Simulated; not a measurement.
# GaPNH (triplet): PBE, r2SCAN, PBE0, B3LYP, wB97X-V over vertical spin and charge gaps and displaced geometries, cc-pVDZ

How well do these functionals follow the top wave-function level for GaPNH (triplet) over vertical spin and charge gaps and displaced geometries?

Method: cc-pVDZ, all electrons in the functionals; program: unnamed code, Gaussian basis.

Plan: PBE, r2SCAN, PBE0, B3LYP, wB97X-V, at charge 0, triplet; charge 0, singlet; charge 0, quintet; charge 1, doublet; charge 1, quartet; displaced geometry v1; displaced geometry v2 (not every functional at every point).

35 further runs of the same task are left out: 8 for a known fault of the program, 9 that didn't finish, 18 set aside as unsound or not needed. Runs told in other sessions of the task aren't counted.

**1. What is computed**

The geometry is a PBE0/def2-TZVP stationary point (not a proven minimum). No spin-orbit coupling is included. The filled d shell of Ga may be among the frozen orbitals whatever the setting's name suggests.

4 atoms, charge 0, spin multiplicity 3.

Atoms are counted from 1 here; the program's logs count them from 0.

Bond lengths: Ga1–N3 1.927 Å, P2–N3 1.679 Å, N3–H4 1.015 Å. Angles: Ga1–N3–P2 122.2°, Ga1–N3–H4 121.1°, P2–N3–H4 116.7°.

No dispersion term is added; wB97X-V holds VV10 nonlocal correlation. B3LYP takes the VWN-RPA correlation.

The geometry shown and the zero of energy belong to the point charge 0, triplet. The yardstick, UCCSDT(Q), and other wave-function levels (R restricted, U unrestricted, valence and pair active spaces) come from earlier runs.

**2. PBE, charge 0, triplet**

in.yaml

```yaml
crystal:
  periodic: [false, false, false]
  atoms:
    - {symbol: Ga, position_ang: [0.000000, 0.068058, 1.074262]}
    - {symbol: P, position_ang: [0.000000, 0.224776, -2.080757]}
    - {symbol: N, position_ang: [0.000000, -0.712125, -0.687525]}
    - {symbol: H, position_ang: [0.000000, -1.719206, -0.815467]}
basis:
  gaussian: {orbitals: cc-pVDZ}
magnetization: {spin_polarized: true, initial_magnetization: 2}
hamiltonian: {xc: {name: PBE}}
output: {orbitals: {seedname: orbitals}}
```

Command:

```
> dft run in.yaml --threads 1 --pin off --events-out ev --progress --plain --max-ram 2393MiB
```

What it wrote, shortened:

```text
Functional definition: PBE
  name "PBE"
  cite "Perdew, Burke & Ernzerhof, Phys. Rev. Lett. 77, 3865 (1996) doi:10.1103/PhysRevLett.77.3865"
  parent pbe
[...]
696 factors; integrals over basis functions are off by at most 1.4e-3 eV
[...]
mean field -63157.23902750 eV, -2320.9857247464 hartree, gradient 6.3e-5 eV, S^2 2.004295; 4 other end points of the search recorded, 0 dependent functions left out
reference -63157.23906035 eV, -2320.9857259535 hartree; 28, 26 occupied and 36, 38 virtual orbitals, 696 factors
Total energy: -63157.23906035 eV, -2320.9857259535 hartree
```

Run time: 7 s. Hardware: 1 thread of Arm Neoverse V1, shared host.

From the report: ⟨S²⟩ of the determinant 2.004 (pure triplet: 2.00).

**3. PBE, charge 0, singlet**

Changes to in.yaml since step 2:

```diff
@@ -9,3 +9,3 @@
   gaussian: {orbitals: cc-pVDZ}
-magnetization: {spin_polarized: true, initial_magnetization: 2}
+magnetization: {spin_polarized: true, initial_magnetization: 0}
 hamiltonian: {xc: {name: PBE}}
```

Launched as before.

What it wrote, shortened:

```text
Functional definition: PBE
  name "PBE"
  cite "Perdew, Burke & Ernzerhof, Phys. Rev. Lett. 77, 3865 (1996) doi:10.1103/PhysRevLett.77.3865"
  parent pbe
[...]
696 factors; integrals over basis functions are off by at most 1.4e-3 eV
[...]
mean field -63157.22393821 eV, -2320.9851702253 hartree, gradient 2.6e-5 eV, S^2 0.684096; 11 other end points of the search recorded, 0 dependent functions left out
reference -63157.22396979 eV, -2320.9851713859 hartree; 27, 27 occupied and 37, 37 virtual orbitals, 696 factors
Total energy: -63157.22396979 eV, -2320.9851713859 hartree
```

Run time: 16 s. Hardware: 1 thread of Arm Neoverse V1, shared host.

From the report: ⟨S²⟩ of the determinant 0.684 (pure singlet: 0.00). The determinant of PBE (⟨S²⟩ 0.68) is far from a pure spin state, so its energy mixes those of several spin states; that is harmless only where they are near-degenerate.

From charge 0, triplet: +1.5 kJ/mol.

**4. PBE, charge 0, quintet**

Changes to in.yaml since step 3:

```diff
@@ -9,3 +9,3 @@
   gaussian: {orbitals: cc-pVDZ}
-magnetization: {spin_polarized: true, initial_magnetization: 0}
+magnetization: {spin_polarized: true, initial_magnetization: 4}
 hamiltonian: {xc: {name: PBE}}
```

Launched as before.

What it wrote, shortened:

```text
Functional definition: PBE
  name "PBE"
  cite "Perdew, Burke & Ernzerhof, Phys. Rev. Lett. 77, 3865 (1996) doi:10.1103/PhysRevLett.77.3865"
  parent pbe
[...]
696 factors; integrals over basis functions are off by at most 1.4e-3 eV
[...]
mean field -63153.99762109 eV, -2320.8666052580 hartree, gradient 1.1e-5 eV, S^2 6.005755; 11 other end points of the search recorded, 0 dependent functions left out
reference -63153.99765612 eV, -2320.8666065454 hartree; 29, 25 occupied and 35, 39 virtual orbitals, 696 factors
Total energy: -63153.99765612 eV, -2320.8666065454 hartree
```

Wall time 13 s (1 thread of Arm Neoverse V1, shared host).

From the report: ⟨S²⟩ of the determinant 6.006 (pure quintet: 6.00).

From charge 0, triplet: +312.7 kJ/mol.

**5. PBE, charge 1, doublet**

Changes to in.yaml since step 4:

```diff
@@ -9,3 +9,4 @@
   gaussian: {orbitals: cc-pVDZ}
-magnetization: {spin_polarized: true, initial_magnetization: 4}
+total_charge: 1
+magnetization: {spin_polarized: true, initial_magnetization: 1}
 hamiltonian: {xc: {name: PBE}}
```

The command is unchanged.

What it wrote, shortened:

```text
Functional definition: PBE
  name "PBE"
  cite "Perdew, Burke & Ernzerhof, Phys. Rev. Lett. 77, 3865 (1996) doi:10.1103/PhysRevLett.77.3865"
  parent pbe
[...]
696 factors; integrals over basis functions are off by at most 1.4e-3 eV
[...]
mean field -63150.30446893 eV, -2320.7308844195 hartree, gradient 3.3e-5 eV, S^2 0.756289; 8 other end points of the search recorded, 0 dependent functions left out
reference -63150.30449976 eV, -2320.7308855523 hartree; 27, 26 occupied and 37, 38 virtual orbitals, 696 factors
Total energy: -63150.30449976 eV, -2320.7308855523 hartree
```

Wall time 13 s (1 thread of Arm Neoverse V1, shared host).

From the report: ⟨S²⟩ of the determinant 0.756 (pure doublet: 0.75).

From charge 0, triplet: +669.1 kJ/mol.

**6. PBE, charge 1, quartet**

Changes to in.yaml since step 5:

```diff
@@ -10,3 +10,3 @@
 total_charge: 1
-magnetization: {spin_polarized: true, initial_magnetization: 1}
+magnetization: {spin_polarized: true, initial_magnetization: 3}
 hamiltonian: {xc: {name: PBE}}
```

The command is unchanged.

What it wrote, shortened:

```text
Functional definition: PBE
  name "PBE"
  cite "Perdew, Burke & Ernzerhof, Phys. Rev. Lett. 77, 3865 (1996) doi:10.1103/PhysRevLett.77.3865"
  parent pbe
[...]
696 factors; integrals over basis functions are off by at most 1.4e-3 eV
[...]
mean field -63148.14126473 eV, -2320.6513881313 hartree, gradient 8.3e-5 eV, S^2 3.755987; 8 other end points of the search recorded, 0 dependent functions left out
reference -63148.14130083 eV, -2320.6513894579 hartree; 28, 25 occupied and 36, 39 virtual orbitals, 696 factors
Total energy: -63148.14130083 eV, -2320.6513894579 hartree
```

Run time: 11 s. Hardware: 1 thread of Arm Neoverse V1, shared host.

From the report: ⟨S²⟩ of the determinant 3.756 (pure quartet: 3.75).

From charge 0, triplet: +877.8 kJ/mol.

**7. PBE, displaced geometry v1**

in.yaml

```yaml
crystal:
  periodic: [false, false, false]
  atoms:
    - {symbol: Ga, position_ang: [-0.004997, 0.067325, 1.083965]}
    - {symbol: P, position_ang: [-0.005831, 0.207900, -2.082208]}
    - {symbol: N, position_ang: [0.042133, -0.669691, -0.731589]}
    - {symbol: H, position_ang: [-0.060643, -1.739586, -0.829728]}
basis:
  gaussian: {orbitals: cc-pVDZ}
magnetization: {spin_polarized: true, initial_magnetization: 2}
hamiltonian: {xc: {name: PBE}}
output: {orbitals: {seedname: orbitals}}
```

The command is unchanged.

What it wrote, shortened:

```text
Functional definition: PBE
  name "PBE"
  cite "Perdew, Burke & Ernzerhof, Phys. Rev. Lett. 77, 3865 (1996) doi:10.1103/PhysRevLett.77.3865"
  parent pbe
[...]
698 factors; integrals over basis functions are off by at most 9.7e-4 eV
[...]
mean field -63157.07530103 eV, -2320.9797079096 hartree, gradient 3.9e-5 eV, S^2 2.004559; 2 other end points of the search recorded, 0 dependent functions left out
reference -63157.07533427 eV, -2320.9797091313 hartree; 28, 26 occupied and 36, 38 virtual orbitals, 698 factors
Total energy: -63157.07533427 eV, -2320.9797091313 hartree
```

It took 3.2 s on 1 thread of Arm Neoverse V1, shared host.

From the report: ⟨S²⟩ of the determinant 2.005 (pure triplet: 2.00).

From charge 0, triplet: +15.8 kJ/mol.

**8. PBE, displaced geometry v2**

in.yaml

```yaml
crystal:
  periodic: [false, false, false]
  atoms:
    - {symbol: Ga, position_ang: [0.054862, 0.069419, 1.070557]}
    - {symbol: P, position_ang: [-0.110013, 0.234511, -2.072868]}
    - {symbol: N, position_ang: [-0.033392, -0.734814, -0.687816]}
    - {symbol: H, position_ang: [0.049716, -1.797165, -0.797544]}
basis:
  gaussian: {orbitals: cc-pVDZ}
magnetization: {spin_polarized: true, initial_magnetization: 2}
hamiltonian: {xc: {name: PBE}}
output: {orbitals: {seedname: orbitals}}
```

Launched as before.

What it wrote, shortened:

```text
Functional definition: PBE
  name "PBE"
  cite "Perdew, Burke & Ernzerhof, Phys. Rev. Lett. 77, 3865 (1996) doi:10.1103/PhysRevLett.77.3865"
  parent pbe
[...]
698 factors; integrals over basis functions are off by at most 9.6e-4 eV
[...]
mean field -63157.23360233 eV, -2320.9855253750 hartree, gradient 8.5e-5 eV, S^2 2.004344; 2 other end points of the search recorded, 0 dependent functions left out
reference -63157.23363544 eV, -2320.9855265918 hartree; 28, 26 occupied and 36, 38 virtual orbitals, 698 factors
Total energy: -63157.23363544 eV, -2320.9855265918 hartree
```

Wall time 3.3 s (1 thread of Arm Neoverse V1, shared host).

From the report: ⟨S²⟩ of the determinant 2.004 (pure triplet: 2.00).

From charge 0, triplet: +0.5 kJ/mol.

**9. r2SCAN, charge 0, triplet**

in.yaml

```yaml
crystal:
  periodic: [false, false, false]
  atoms:
    - {symbol: Ga, position_ang: [0.000000, 0.068058, 1.074262]}
    - {symbol: P, position_ang: [0.000000, 0.224776, -2.080757]}
    - {symbol: N, position_ang: [0.000000, -0.712125, -0.687525]}
    - {symbol: H, position_ang: [0.000000, -1.719206, -0.815467]}
basis:
  gaussian: {orbitals: cc-pVDZ}
magnetization: {spin_polarized: true, initial_magnetization: 2}
hamiltonian: {xc: {name: r2SCAN}}
output: {forces: true}
```

Same command.

What it wrote:

```text
Functional definition: r2SCAN
  name "r2SCAN"
  cite "Furness, Kaplan, Ning, Perdew & Sun, J. Phys. Chem. Lett. 11, 8208 (2020) doi:10.1021/acs.jpclett.0c02405"
  cite "Furness, Kaplan, Ning, Perdew & Sun, J. Phys. Chem. Lett. 11, 9248 (2020) doi:10.1021/acs.jpclett.0c03077"
  parent r2scan
  parameter k0 = 0.174
  parameter k1 = 0.065
  parameter a1 = 4.9479
  exchange = r2scan_x(k0 = k0, k1 = k1, a1 = a1)
  correlation = r2scan_c
696 factors; integrals over basis functions are off by at most 1.4e-3 eV
mean field evaluation 1: about -63162.0383 eV, gradient 4.1e1 eV
mean field evaluation 2: about -63113.9914 eV, gradient 9.1e1 eV
mean field evaluation 4: about -63169.1540 eV, gradient 3.0e0 eV
mean field evaluation 8: about -63169.2329 eV, gradient 6.5e-2 eV
mean field evaluation 16: about -63169.2329 eV, gradient 1.4e-4 eV
mean field evaluation 32: about -63166.6596 eV, gradient 3.1e0 eV
mean field -63169.23290427 eV, -2321.4264915881 hartree, gradient 5.7e-5 eV, S^2 2.009600; 3 other end points of the search recorded, 0 dependent functions left out
the calculation of the forces begins
reference -63169.23291601 eV, -2321.4264920194 hartree; 28, 26 occupied and 36, 38 virtual orbitals, 696 factors
Total energy: -63169.23291601 eV, -2321.4264920194 hartree
Atom 0 at     0.000000     0.068058     1.074262 Å, force    -0.000000     0.052179     0.180262 eV/Å
Atom 1 at     0.000000     0.224776    -2.080757 Å, force    -0.000000     0.503853    -0.818173 eV/Å
Atom 2 at     0.000000    -0.712125    -0.687525 Å, force     0.000000    -0.065649     0.715953 eV/Å
Atom 3 at     0.000000    -1.719206    -0.815467 Å, force    -0.000000    -0.490383    -0.078042 eV/Å
Dipole moment:     0.000000    -0.308255     0.258611 e Å
```

It took 14 s on 1 thread of Arm Neoverse V1, shared host.

From the report: ⟨S²⟩ of the determinant 2.010 (pure triplet: 2.00).

**10. r2SCAN, charge 0, singlet**

Changes to in.yaml since step 9:

```diff
@@ -9,3 +9,3 @@
   gaussian: {orbitals: cc-pVDZ}
-magnetization: {spin_polarized: true, initial_magnetization: 2}
+magnetization: {spin_polarized: true, initial_magnetization: 0}
 hamiltonian: {xc: {name: r2SCAN}}
```

Same command.

What it wrote:

```text
Functional definition: r2SCAN
  name "r2SCAN"
  cite "Furness, Kaplan, Ning, Perdew & Sun, J. Phys. Chem. Lett. 11, 8208 (2020) doi:10.1021/acs.jpclett.0c02405"
  cite "Furness, Kaplan, Ning, Perdew & Sun, J. Phys. Chem. Lett. 11, 9248 (2020) doi:10.1021/acs.jpclett.0c03077"
  parent r2scan
  parameter k0 = 0.174
  parameter k1 = 0.065
  parameter a1 = 4.9479
  exchange = r2scan_x(k0 = k0, k1 = k1, a1 = a1)
  correlation = r2scan_c
696 factors; integrals over basis functions are off by at most 1.4e-3 eV
mean field evaluation 1: about -63161.8130 eV, gradient 4.1e1 eV
mean field evaluation 2: about -63117.8723 eV, gradient 8.8e1 eV
mean field evaluation 4: about -63167.5300 eV, gradient 1.3e1 eV
mean field evaluation 8: about -63168.8530 eV, gradient 4.8e-2 eV
mean field evaluation 16: about -63168.8530 eV, gradient 2.0e-5 eV
mean field evaluation 32: about -63168.8530 eV, gradient 6.3e-6 eV
mean field evaluation 64: about -63168.9540 eV, gradient 6.8e-2 eV
mean field evaluation 96: about -63168.9778 eV, gradient 4.1e-1 eV
mean field -63169.13260704 eV, -2321.4228057327 hartree, gradient 2.0e-5 eV, S^2 0.796986; 9 other end points of the search recorded, 0 dependent functions left out
the calculation of the forces begins
reference -63169.13261872 eV, -2321.4228061620 hartree; 27, 27 occupied and 37, 37 virtual orbitals, 696 factors
Total energy: -63169.13261872 eV, -2321.4228061620 hartree
Atom 0 at     0.000000     0.068058     1.074262 Å, force     0.000000     0.428231     0.171623 eV/Å
Atom 1 at     0.000000     0.224776    -2.080757 Å, force     0.000000     0.435021    -0.071357 eV/Å
Atom 2 at     0.000000    -0.712125    -0.687525 Å, force    -0.000000    -0.318277     0.049721 eV/Å
Atom 3 at     0.000000    -1.719206    -0.815467 Å, force     0.000000    -0.544975    -0.149987 eV/Å
Dipole moment:    -0.000000    -0.344974     0.272203 e Å
```

Run time: 43 s. Hardware: 1 thread of Arm Neoverse V1, shared host.

From the report: ⟨S²⟩ of the determinant 0.797 (pure singlet: 0.00). The determinant of r2SCAN (⟨S²⟩ 0.80) is far from a pure spin state, so its energy mixes those of several spin states; that is harmless only where they are near-degenerate.

From charge 0, triplet: +9.7 kJ/mol.

**11. r2SCAN, charge 0, quintet**

Changes to in.yaml since step 10:

```diff
@@ -9,3 +9,3 @@
   gaussian: {orbitals: cc-pVDZ}
-magnetization: {spin_polarized: true, initial_magnetization: 0}
+magnetization: {spin_polarized: true, initial_magnetization: 4}
 hamiltonian: {xc: {name: r2SCAN}}
```

Launched as before.

What it wrote:

```text
Functional definition: r2SCAN
  name "r2SCAN"
  cite "Furness, Kaplan, Ning, Perdew & Sun, J. Phys. Chem. Lett. 11, 8208 (2020) doi:10.1021/acs.jpclett.0c02405"
  cite "Furness, Kaplan, Ning, Perdew & Sun, J. Phys. Chem. Lett. 11, 9248 (2020) doi:10.1021/acs.jpclett.0c03077"
  parent r2scan
  parameter k0 = 0.174
  parameter k1 = 0.065
  parameter a1 = 4.9479
  exchange = r2scan_x(k0 = k0, k1 = k1, a1 = a1)
  correlation = r2scan_c
696 factors; integrals over basis functions are off by at most 1.4e-3 eV
mean field evaluation 1: about -63159.4426 eV, gradient 3.9e1 eV
mean field evaluation 2: about -63107.5980 eV, gradient 8.9e1 eV
mean field evaluation 4: about -63165.6355 eV, gradient 7.8e0 eV
mean field evaluation 8: about -63166.2066 eV, gradient 3.7e-1 eV
mean field evaluation 16: about -63166.2078 eV, gradient 5.5e-4 eV
mean field evaluation 32: about -63165.7442 eV, gradient 1.1e-1 eV
mean field -63166.20780646 eV, -2321.3153212942 hartree, gradient 2.6e-5 eV, S^2 6.012454; 5 other end points of the search recorded, 0 dependent functions left out
the calculation of the forces begins
reference -63166.20781935 eV, -2321.3153217676 hartree; 29, 25 occupied and 35, 39 virtual orbitals, 696 factors
Total energy: -63166.20781935 eV, -2321.3153217676 hartree
Atom 0 at     0.000000     0.068058     1.074262 Å, force    -0.000000    -0.695989    -0.648746 eV/Å
Atom 1 at     0.000000     0.224776    -2.080757 Å, force    -0.000000     0.537818    -1.280887 eV/Å
Atom 2 at     0.000000    -0.712125    -0.687525 Å, force     0.000000     0.612967     1.720020 eV/Å
Atom 3 at     0.000000    -1.719206    -0.815467 Å, force    -0.000000    -0.454795     0.209613 eV/Å
Dipole moment:     0.000000    -0.179730     0.173138 e Å
```

Run time: 18 s. Hardware: 1 thread of Arm Neoverse V1, shared host.

From the report: ⟨S²⟩ of the determinant 6.012 (pure quintet: 6.00).

From charge 0, triplet: +291.9 kJ/mol.

**12. r2SCAN, charge 1, doublet**

Changes to in.yaml since step 11:

```diff
@@ -9,3 +9,4 @@
   gaussian: {orbitals: cc-pVDZ}
-magnetization: {spin_polarized: true, initial_magnetization: 4}
+total_charge: 1
+magnetization: {spin_polarized: true, initial_magnetization: 1}
 hamiltonian: {xc: {name: r2SCAN}}
```

The command is unchanged.

What it wrote:

```text
Functional definition: r2SCAN
  name "r2SCAN"
  cite "Furness, Kaplan, Ning, Perdew & Sun, J. Phys. Chem. Lett. 11, 8208 (2020) doi:10.1021/acs.jpclett.0c02405"
  cite "Furness, Kaplan, Ning, Perdew & Sun, J. Phys. Chem. Lett. 11, 9248 (2020) doi:10.1021/acs.jpclett.0c03077"
  parent r2scan
  parameter k0 = 0.174
  parameter k1 = 0.065
  parameter a1 = 4.9479
  exchange = r2scan_x(k0 = k0, k1 = k1, a1 = a1)
  correlation = r2scan_c
696 factors; integrals over basis functions are off by at most 1.4e-3 eV
mean field evaluation 1: about -63141.8304 eV, gradient 6.7e1 eV
mean field evaluation 2: about -63033.4827 eV, gradient 1.2e2 eV
mean field evaluation 4: about -63138.2301 eV, gradient 4.2e1 eV
mean field evaluation 8: about -63162.0685 eV, gradient 2.9e-1 eV
mean field evaluation 16: about -63162.0693 eV, gradient 9.0e-4 eV
mean field evaluation 32: about -63159.6696 eV, gradient 6.6e-4 eV
mean field evaluation 64: about -63161.8202 eV, gradient 4.1e0 eV
mean field -63162.06934053 eV, -2321.1632354763 hartree, gradient 4.1e-5 eV, S^2 0.760512; 8 other end points of the search recorded, 0 dependent functions left out
the calculation of the forces begins
reference -63162.06935184 eV, -2321.1632358919 hartree; 27, 26 occupied and 37, 38 virtual orbitals, 696 factors
Total energy: -63162.06935184 eV, -2321.1632358919 hartree
Atom 0 at     0.000000     0.068058     1.074262 Å, force    -0.000000     0.993407     2.484530 eV/Å
Atom 1 at     0.000000     0.224776    -2.080757 Å, force    -0.000000    -1.327094     1.676711 eV/Å
Atom 2 at     0.000000    -0.712125    -0.687525 Å, force     0.000000     1.267721    -3.953393 eV/Å
Atom 3 at     0.000000    -1.719206    -0.815467 Å, force    -0.000000    -0.934035    -0.207848 eV/Å
Dipole moment:     0.000000    -0.242441    -0.629869 e Å
```

It took 26 s on 1 thread of Arm Neoverse V1, shared host.

From the report: ⟨S²⟩ of the determinant 0.761 (pure doublet: 0.75).

From charge 0, triplet: +691.2 kJ/mol.

**13. r2SCAN, charge 1, quartet**

Changes to in.yaml since step 12:

```diff
@@ -10,4 +10,3 @@
 total_charge: 1
-magnetization: {spin_polarized: true, initial_magnetization: 1}
+magnetization: {spin_polarized: true, initial_magnetization: 3}
 hamiltonian: {xc: {name: r2SCAN}}
-output: {forces: true}
```

Same command.

What it wrote, shortened:

```text
Functional definition: r2SCAN
  name "r2SCAN"
  cite "Furness, Kaplan, Ning, Perdew & Sun, J. Phys. Chem. Lett. 11, 8208 (2020) doi:10.1021/acs.jpclett.0c02405"
  cite "Furness, Kaplan, Ning, Perdew & Sun, J. Phys. Chem. Lett. 11, 9248 (2020) doi:10.1021/acs.jpclett.0c03077"
  parent r2scan
[...]
696 factors; integrals over basis functions are off by at most 1.4e-3 eV
[...]
mean field -63160.10290265 eV, -2321.0909702170 hartree, gradient 3.0e-5 eV, S^2 3.764984; 9 other end points of the search recorded, 0 dependent functions left out
reference -63160.10291617 eV, -2321.0909707140 hartree; 28, 25 occupied and 36, 39 virtual orbitals, 696 factors
Total energy: -63160.10291617 eV, -2321.0909707140 hartree
```

Wall time 24 s (1 thread of Arm Neoverse V1, shared host).

From the report: ⟨S²⟩ of the determinant 3.765 (pure quartet: 3.75).

From charge 0, triplet: +880.9 kJ/mol.

**14. r2SCAN, displaced geometry v1**

in.yaml

```yaml
crystal:
  periodic: [false, false, false]
  atoms:
    - {symbol: Ga, position_ang: [-0.004997, 0.067325, 1.083965]}
    - {symbol: P, position_ang: [-0.005831, 0.207900, -2.082208]}
    - {symbol: N, position_ang: [0.042133, -0.669691, -0.731589]}
    - {symbol: H, position_ang: [-0.060643, -1.739586, -0.829728]}
basis:
  gaussian: {orbitals: cc-pVDZ}
magnetization: {spin_polarized: true, initial_magnetization: 2}
hamiltonian: {xc: {name: r2SCAN}}
```

Same command.

What it wrote, shortened:

```text
Functional definition: r2SCAN
  name "r2SCAN"
  cite "Furness, Kaplan, Ning, Perdew & Sun, J. Phys. Chem. Lett. 11, 8208 (2020) doi:10.1021/acs.jpclett.0c02405"
  cite "Furness, Kaplan, Ning, Perdew & Sun, J. Phys. Chem. Lett. 11, 9248 (2020) doi:10.1021/acs.jpclett.0c03077"
  parent r2scan
[...]
698 factors; integrals over basis functions are off by at most 9.7e-4 eV
[...]
mean field -63169.04949886 eV, -2321.4197515635 hartree, gradient 8.8e-5 eV, S^2 2.010110; 2 other end points of the search recorded, 0 dependent functions left out
reference -63169.04951068 eV, -2321.4197519978 hartree; 28, 26 occupied and 36, 38 virtual orbitals, 698 factors
Total energy: -63169.04951068 eV, -2321.4197519978 hartree
```

Wall time 8.5 s (1 thread of Arm Neoverse V1, shared host).

From the report: ⟨S²⟩ of the determinant 2.010 (pure triplet: 2.00).

From charge 0, triplet: +17.7 kJ/mol.

(Continued in part 2 of 3.)
